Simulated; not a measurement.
# CuOF (singlet): PBE, r2SCAN, PBE0, B3LYP, r2SCANh, wB97M-V, B2PLYP, RKS PBE0, RPA-PBE over displaced geometries, def2-SVP, part 2 of 3

Gaussian basis; def2-SVP, all electrons in the functionals, frozen cores in the correlation of double hybrids and RPA. Earlier steps stand in the parts before.

## (10) PBE0, displaced geometry v2

in.yaml reads:

```yaml
crystal:
  periodic: [false, false, false]
  atoms:
    - {symbol: Cu, position_ang: [0.043783, -0.142764, -0.064311]}
    - {symbol: O, position_ang: [-0.121091, 0.299328, -1.652673]}
    - {symbol: F, position_ang: [-0.044470, 0.225442, 1.606896]}
basis:
  gaussian: {orbitals: def2-SVP}
magnetization: {spin_polarized: true, initial_magnetization: 0}
hamiltonian: {xc: {name: PBE0}}
output: {orbitals: {seedname: orbitals}}
```

Run with:

```bash
dft run in.yaml --threads 1 --pin off --events-out ev --progress --plain --max-ram 2393MiB
```

The program printed, shortened:

```text
Functional definition: PBE0
  name "PBE0"
  cite "Adamo & Barone, J. Chem. Phys. 110, 6158 (1999) doi:10.1063/1.478522"
  cite "Perdew, Burke & Ernzerhof, Phys. Rev. Lett. 77, 3865 (1996) doi:10.1103/PhysRevLett.77.3865"
  parent pbe
[...]
604 factors; integrals over basis functions are off by at most 5.7e-4 eV
[...]
mean field -49380.07751043 eV, -1814.6843774896 hartree, gradient 4.4e-6 eV, S^2 1.006026; 13 other end points of the search recorded, 0 dependent functions left out
reference -49380.07755917 eV, -1814.6843792809 hartree; 23, 23 occupied and 36, 36 virtual orbitals, 604 factors
Total energy: -49380.07755917 eV, -1814.6843792809 hartree
```

It took 33 s on 1 thread of Arm Neoverse V2, shared host.

From the report: ⟨S²⟩ of the determinant 1.006 (pure singlet: 0.00). The determinant of PBE0 (⟨S²⟩ 1.01) is far from a pure spin state, so its energy mixes those of several spin states; that is harmless only where they are near-degenerate.

From charge 0, singlet: +7.0 meV.

## (11) B3LYP, charge 0, singlet

in.yaml reads:

```yaml
crystal:
  periodic: [false, false, false]
  atoms:
    - {symbol: Cu, position_ang: [0.000000, -0.146041, -0.061770]}
    - {symbol: O, position_ang: [0.000000, 0.287677, -1.661726]}
    - {symbol: F, position_ang: [0.000000, 0.246215, 1.606023]}
basis:
  gaussian: {orbitals: def2-SVP}
magnetization: {spin_polarized: true, initial_magnetization: 0}
hamiltonian: {xc: {name: B3LYP}}
```

Same command.

The program printed, shortened:

```text
Functional definition: B3LYP
  name "B3LYP"
  cite "Stephens, Devlin, Chabalowski & Frisch, J. Phys. Chem. 98, 11623 (1994) doi:10.1021/j100096a001"
  cite "Becke, Phys. Rev. A 38, 3098 (1988) doi:10.1103/PhysRevA.38.3098"
  cite "Lee, Yang & Parr, Phys. Rev. B 37, 785 (1988) doi:10.1103/PhysRevB.37.785"
  cite "Vosko, Wilk & Nusair, Can. J. Phys. 58, 1200 (1980) doi:10.1139/p80-159"
[...]
604 factors; integrals over basis functions are off by at most 5.9e-4 eV
[...]
mean field -49392.82054884 eV, -1815.1526755138 hartree, gradient 5.7e-6 eV, S^2 1.005548; 13 other end points of the search recorded, 0 dependent functions left out
reference -49392.82079320 eV, -1815.1526844935 hartree; 23, 23 occupied and 36, 36 virtual orbitals, 604 factors
Total energy: -49392.82079320 eV, -1815.1526844935 hartree
```

Wall time 29 s (1 thread of Arm Neoverse V2, shared host).

From the report: ⟨S²⟩ of the determinant 1.006 (pure singlet: 0.00). The determinant of B3LYP (⟨S²⟩ 1.01) is far from a pure spin state, so its energy mixes those of several spin states; that is harmless only where they are near-degenerate.

## (12) B3LYP, displaced geometry v1

in.yaml reads:

```yaml
crystal:
  periodic: [false, false, false]
  atoms:
    - {symbol: Cu, position_ang: [-0.008951, -0.151743, -0.049594]}
    - {symbol: O, position_ang: [-0.009784, 0.265833, -1.660703]}
    - {symbol: F, position_ang: [0.038180, 0.283681, 1.564433]}
basis:
  gaussian: {orbitals: def2-SVP}
magnetization: {spin_polarized: true, initial_magnetization: 0}
hamiltonian: {xc: {name: B3LYP}}
```

Launched as before.

The program printed, shortened:

```text
Functional definition: B3LYP
  name "B3LYP"
  cite "Stephens, Devlin, Chabalowski & Frisch, J. Phys. Chem. 98, 11623 (1994) doi:10.1021/j100096a001"
  cite "Becke, Phys. Rev. A 38, 3098 (1988) doi:10.1103/PhysRevA.38.3098"
  cite "Lee, Yang & Parr, Phys. Rev. B 37, 785 (1988) doi:10.1103/PhysRevB.37.785"
  cite "Vosko, Wilk & Nusair, Can. J. Phys. 58, 1200 (1980) doi:10.1139/p80-159"
[...]
604 factors; integrals over basis functions are off by at most 6.0e-4 eV
[...]
mean field -49392.77482812 eV, -1815.1509953083 hartree, gradient 1.6e-6 eV, S^2 1.005444; 14 other end points of the search recorded, 0 dependent functions left out
reference -49392.77507238 eV, -1815.1510042844 hartree; 23, 23 occupied and 36, 36 virtual orbitals, 604 factors
Total energy: -49392.77507238 eV, -1815.1510042844 hartree
```

Run time: 35 s. Hardware: 1 thread of Arm Neoverse V2, shared host.

From the report: ⟨S²⟩ of the determinant 1.005 (pure singlet: 0.00). The determinant of B3LYP (⟨S²⟩ 1.01) is far from a pure spin state, so its energy mixes those of several spin states; that is harmless only where they are near-degenerate.

From charge 0, singlet: +45.7 meV.

## (13) B3LYP, displaced geometry v2

in.yaml reads:

```yaml
crystal:
  periodic: [false, false, false]
  atoms:
    - {symbol: Cu, position_ang: [0.043783, -0.142764, -0.064311]}
    - {symbol: O, position_ang: [-0.121091, 0.299328, -1.652673]}
    - {symbol: F, position_ang: [-0.044470, 0.225442, 1.606896]}
basis:
  gaussian: {orbitals: def2-SVP}
magnetization: {spin_polarized: true, initial_magnetization: 0}
hamiltonian: {xc: {name: B3LYP}}
```

Launched as before.

The program printed, shortened:

```text
Functional definition: B3LYP
  name "B3LYP"
  cite "Stephens, Devlin, Chabalowski & Frisch, J. Phys. Chem. 98, 11623 (1994) doi:10.1021/j100096a001"
  cite "Becke, Phys. Rev. A 38, 3098 (1988) doi:10.1103/PhysRevA.38.3098"
  cite "Lee, Yang & Parr, Phys. Rev. B 37, 785 (1988) doi:10.1103/PhysRevB.37.785"
  cite "Vosko, Wilk & Nusair, Can. J. Phys. 58, 1200 (1980) doi:10.1139/p80-159"
[...]
604 factors; integrals over basis functions are off by at most 5.7e-4 eV
[...]
mean field -49392.81238533 eV, -1815.1523755100 hartree, gradient 6.1e-6 eV, S^2 1.005518; 12 other end points of the search recorded, 0 dependent functions left out
reference -49392.81262968 eV, -1815.1523844898 hartree; 23, 23 occupied and 36, 36 virtual orbitals, 604 factors
Total energy: -49392.81262968 eV, -1815.1523844898 hartree
```

Wall time 28 s (1 thread of Arm Neoverse V2, shared host).

From the report: ⟨S²⟩ of the determinant 1.006 (pure singlet: 0.00). The determinant of B3LYP (⟨S²⟩ 1.01) is far from a pure spin state, so its energy mixes those of several spin states; that is harmless only where they are near-degenerate.

From charge 0, singlet: +8.2 meV.

## (14) r2SCANh, charge 0, singlet

in.yaml reads:

```yaml
crystal:
  periodic: [false, false, false]
  atoms:
    - {symbol: Cu, position_ang: [0.000000, -0.146041, -0.061770]}
    - {symbol: O, position_ang: [0.000000, 0.287677, -1.661726]}
    - {symbol: F, position_ang: [0.000000, 0.246215, 1.606023]}
basis:
  gaussian: {orbitals: def2-SVP}
magnetization: {spin_polarized: true, initial_magnetization: 0}
hamiltonian: {xc: {name: r2SCANh}}
```

The command is unchanged.

The program printed, shortened:

```text
Functional definition: r2SCANh
  name "r2SCANh"
  cite "Bursch, Neugebauer, Ehlert & Grimme, J. Chem. Phys. 156, 134105 (2022) doi:10.1063/5.0086040"
  cite "Furness, Kaplan, Ning, Perdew & Sun, J. Phys. Chem. Lett. 11, 8208 (2020) doi:10.1021/acs.jpclett.0c02405"
  cite "Furness, Kaplan, Ning, Perdew & Sun, J. Phys. Chem. Lett. 11, 9248 (2020) doi:10.1021/acs.jpclett.0c03077"
  parent r2scan
[...]
604 factors; integrals over basis functions are off by at most 5.9e-4 eV
[...]
mean field -49388.54997873 eV, -1814.9957349570 hartree, gradient 1.1e-6 eV, S^2 1.006493; 13 other end points of the search recorded, 0 dependent functions left out
reference -49388.55005291 eV, -1814.9957376828 hartree; 23, 23 occupied and 36, 36 virtual orbitals, 604 factors
Total energy: -49388.55005291 eV, -1814.9957376828 hartree
```

It took 54 s on 1 thread of Arm Neoverse V2, shared host.

From the report: ⟨S²⟩ of the determinant 1.006 (pure singlet: 0.00). The determinant of r2SCANh (⟨S²⟩ 1.01) is far from a pure spin state, so its energy mixes those of several spin states; that is harmless only where they are near-degenerate.

## (15) r2SCANh, displaced geometry v1

in.yaml reads:

```yaml
crystal:
  periodic: [false, false, false]
  atoms:
    - {symbol: Cu, position_ang: [-0.008951, -0.151743, -0.049594]}
    - {symbol: O, position_ang: [-0.009784, 0.265833, -1.660703]}
    - {symbol: F, position_ang: [0.038180, 0.283681, 1.564433]}
basis:
  gaussian: {orbitals: def2-SVP}
magnetization: {spin_polarized: true, initial_magnetization: 0}
hamiltonian: {xc: {name: r2SCANh}}
```

The command is unchanged.

The program printed, shortened:

```text
Functional definition: r2SCANh
  name "r2SCANh"
  cite "Bursch, Neugebauer, Ehlert & Grimme, J. Chem. Phys. 156, 134105 (2022) doi:10.1063/5.0086040"
  cite "Furness, Kaplan, Ning, Perdew & Sun, J. Phys. Chem. Lett. 11, 8208 (2020) doi:10.1021/acs.jpclett.0c02405"
  cite "Furness, Kaplan, Ning, Perdew & Sun, J. Phys. Chem. Lett. 11, 9248 (2020) doi:10.1021/acs.jpclett.0c03077"
  parent r2scan
[...]
604 factors; integrals over basis functions are off by at most 6.0e-4 eV
[...]
mean field -49388.51594527 eV, -1814.9944842500 hartree, gradient 1.7e-6 eV, S^2 1.006379; 12 other end points of the search recorded, 0 dependent functions left out
reference -49388.51601933 eV, -1814.9944869718 hartree; 23, 23 occupied and 36, 36 virtual orbitals, 604 factors
Total energy: -49388.51601933 eV, -1814.9944869718 hartree
```

It took 54 s on 1 thread of Arm Neoverse V2, shared host.

From the report: ⟨S²⟩ of the determinant 1.006 (pure singlet: 0.00). The determinant of r2SCANh (⟨S²⟩ 1.01) is far from a pure spin state, so its energy mixes those of several spin states; that is harmless only where they are near-degenerate.

From charge 0, singlet: +34.0 meV.

## (16) wB97M-V, charge 0, singlet

in.yaml reads:

```yaml
crystal:
  periodic: [false, false, false]
  atoms:
    - {symbol: Cu, position_ang: [0.000000, -0.146041, -0.061770]}
    - {symbol: O, position_ang: [0.000000, 0.287677, -1.661726]}
    - {symbol: F, position_ang: [0.000000, 0.246215, 1.606023]}
basis:
  gaussian: {orbitals: def2-SVP}
magnetization: {spin_polarized: true, initial_magnetization: 0}
hamiltonian: {xc: {name: wB97M-V}}
output: {forces: true, orbitals: {seedname: orbitals}}
```

Same command.

The program printed:

```text
Functional definition: wB97M-V
  name "wB97M-V"
  cite "Mardirossian & Head-Gordon, J. Chem. Phys. 144, 214110 (2016) doi:10.1063/1.4952647"
  cite "Becke, J. Chem. Phys. 107, 8554 (1997) doi:10.1063/1.475007"
  cite "Vydrov & Van Voorhis, J. Chem. Phys. 133, 244103 (2010) doi:10.1063/1.3521275"
  # Of w^i u^j: cxij and so on, Table III.
  parameter omega = 0.3/bohr
  parameter cx = 0.15
  parameter cx01 = 1.007
  parameter cx10 = 0.259
  parameter css00 = 0.443
  parameter css04 = -1.437
  parameter css10 = -4.535
  parameter css20 = -3.390
  parameter css43 = 4.278
  parameter cos00 = 1.000
  parameter cos10 = 1.358
  parameter cos20 = 2.924
  parameter cos21 = -8.812
  parameter cos60 = -1.390
  parameter cos61 = 9.142
  parameter b = 6.0
  parameter c = 0.01
  gx(w, u) = 1 - cx + cx01*u + cx10*w
  gss(w, u) = css00 + css04*u^4 + css10*w + css20*w^2 + css43*w^4*u^3
  gos(w, u) = cos00 + cos10*w + (cos20 + cos21*u)*w^2 + (cos60 + cos61*u)*w^6
  exchange = spin_sum(e_x_unif_sr(omega)*gx(b97_w, b97_u_x)) + cx*exact_x_sr(omega) + exact_x_lr(omega)
  correlation = spin_sum(e_c_pw_mod_same_spin*gss(b97_w, b97_u_same))
      + integral(e_c_pw_mod_opposite_spin*gos(b97_w_opposite, b97_u_opposite)) + vv10(b, c)
604 factors; integrals over basis functions are off by at most 5.9e-4 eV
97 factors; integrals over basis functions are off by at most 1.4e-4 eV
mean field evaluation 1: about -49384.5245 eV, gradient 2.3e1 eV
mean field evaluation 2: about -49383.5820 eV, gradient 3.2e1 eV
mean field evaluation 4: about -49386.5196 eV, gradient 3.2e0 eV
mean field evaluation 8: about -49386.6137 eV, gradient 3.3e-1 eV
mean field evaluation 16: about -49386.6156 eV, gradient 1.6e-2 eV
mean field evaluation 32: about -49386.7921 eV, gradient 1.4e0 eV
mean field evaluation 64: about -49387.5556 eV, gradient 6.3e-6 eV
mean field evaluation 96: about -49361.1243 eV, gradient 3.8e1 eV
mean field evaluation 128: about -49387.5556 eV, gradient 8.9e-3 eV
mean field evaluation 160: about -49387.4990 eV, gradient 3.6e-1 eV
mean field evaluation 192: about -49387.5556 eV, gradient 3.5e-5 eV
mean field evaluation 224: about -49387.4885 eV, gradient 5.8e-1 eV
mean field evaluation 256: about -49387.4893 eV, gradient 6.6e-1 eV
mean field -49387.55556609 eV, -1814.9591909661 hartree, gradient 7.4e-8 eV, S^2 1.005016; 12 other end points of the search recorded, 0 dependent functions left out
the calculation of the forces begins
reference -49387.55561151 eV, -1814.9591926355 hartree; 23, 23 occupied and 36, 36 virtual orbitals, 604 factors
Total energy: -49387.55561151 eV, -1814.9591926355 hartree
Atom 0 at     0.000000    -0.146041    -0.061770 Å, force    -0.000000    -0.229403     1.551488 eV/Å
Atom 1 at     0.000000     0.287677    -1.661726 Å, force    -0.000000     0.328153    -1.956987 eV/Å
Atom 2 at     0.000000     0.246215     1.606023 Å, force     0.000000    -0.098750     0.405499 eV/Å
Dipole moment:    -0.000000    -0.342996    -0.203354 e Å
```

It took 2.7 min on 1 thread of Arm Neoverse V2, shared host; peak memory 0.29 GiB.

From the report: ⟨S²⟩ of the determinant 1.005 (pure singlet: 0.00). The determinant of wB97M-V (⟨S²⟩ 1.01) is far from a pure spin state, so its energy mixes those of several spin states; that is harmless only where they are near-degenerate.

## (17) wB97M-V, displaced geometry v1

in.yaml reads:

```yaml
crystal:
  periodic: [false, false, false]
  atoms:
    - {symbol: Cu, position_ang: [-0.008951, -0.151743, -0.049594]}
    - {symbol: O, position_ang: [-0.009784, 0.265833, -1.660703]}
    - {symbol: F, position_ang: [0.038180, 0.283681, 1.564433]}
basis:
  gaussian: {orbitals: def2-SVP}
magnetization: {spin_polarized: true, initial_magnetization: 0}
hamiltonian: {xc: {name: wB97M-V}}
output: {orbitals: {seedname: orbitals}}
```

The command is unchanged.

The program printed, shortened:

```text
Functional definition: wB97M-V
  name "wB97M-V"
  cite "Mardirossian & Head-Gordon, J. Chem. Phys. 144, 214110 (2016) doi:10.1063/1.4952647"
  cite "Becke, J. Chem. Phys. 107, 8554 (1997) doi:10.1063/1.475007"
  cite "Vydrov & Van Voorhis, J. Chem. Phys. 133, 244103 (2010) doi:10.1063/1.3521275"
  # Of w^i u^j: cxij and so on, Table III.
[...]
  gx(w, u) = 1 - cx + cx01*u + cx10*w
[...]
604 factors; integrals over basis functions are off by at most 6.0e-4 eV
97 factors; integrals over basis functions are off by at most 1.4e-4 eV
[...]
mean field -49387.52112023 eV, -1814.9579251042 hartree, gradient 9.1e-7 eV, S^2 1.004943; 12 other end points of the search recorded, 0 dependent functions left out
reference -49387.52116563 eV, -1814.9579267726 hartree; 23, 23 occupied and 36, 36 virtual orbitals, 604 factors
Total energy: -49387.52116563 eV, -1814.9579267726 hartree
```

It took 2.3 min on 1 thread of Arm Neoverse V2, shared host; peak memory 0.29 GiB.

From the report: ⟨S²⟩ of the determinant 1.005 (pure singlet: 0.00). The determinant of wB97M-V (⟨S²⟩ 1.00) is far from a pure spin state, so its energy mixes those of several spin states; that is harmless only where they are near-degenerate.

From charge 0, singlet: +34.4 meV.

## (18) wB97M-V, displaced geometry v2

in.yaml reads:

```yaml
crystal:
  periodic: [false, false, false]
  atoms:
    - {symbol: Cu, position_ang: [0.043783, -0.142764, -0.064311]}
    - {symbol: O, position_ang: [-0.121091, 0.299328, -1.652673]}
    - {symbol: F, position_ang: [-0.044470, 0.225442, 1.606896]}
basis:
  gaussian: {orbitals: def2-SVP}
magnetization: {spin_polarized: true, initial_magnetization: 0}
hamiltonian: {xc: {name: wB97M-V}}
output: {orbitals: {seedname: orbitals}}
```

The command is unchanged.

The program printed, shortened:

```text
Functional definition: wB97M-V
  name "wB97M-V"
  cite "Mardirossian & Head-Gordon, J. Chem. Phys. 144, 214110 (2016) doi:10.1063/1.4952647"
  cite "Becke, J. Chem. Phys. 107, 8554 (1997) doi:10.1063/1.475007"
  cite "Vydrov & Van Voorhis, J. Chem. Phys. 133, 244103 (2010) doi:10.1063/1.3521275"
  # Of w^i u^j: cxij and so on, Table III.
[...]
  gx(w, u) = 1 - cx + cx01*u + cx10*w
[...]
604 factors; integrals over basis functions are off by at most 5.7e-4 eV
97 factors; integrals over basis functions are off by at most 1.4e-4 eV
[...]
mean field -49387.54929249 eV, -1814.9589604156 hartree, gradient 2.9e-6 eV, S^2 1.005000; 12 other end points of the search recorded, 0 dependent functions left out
reference -49387.54933795 eV, -1814.9589620863 hartree; 23, 23 occupied and 36, 36 virtual orbitals, 604 factors
Total energy: -49387.54933795 eV, -1814.9589620863 hartree
```

It took 2.1 min on 1 thread of Arm Neoverse V2, shared host; peak memory 0.29 GiB.

From the report: ⟨S²⟩ of the determinant 1.005 (pure singlet: 0.00). The determinant of wB97M-V (⟨S²⟩ 1.00) is far from a pure spin state, so its energy mixes those of several spin states; that is harmless only where they are near-degenerate.

From charge 0, singlet: +6.3 meV.

[end of part 2 of 3]
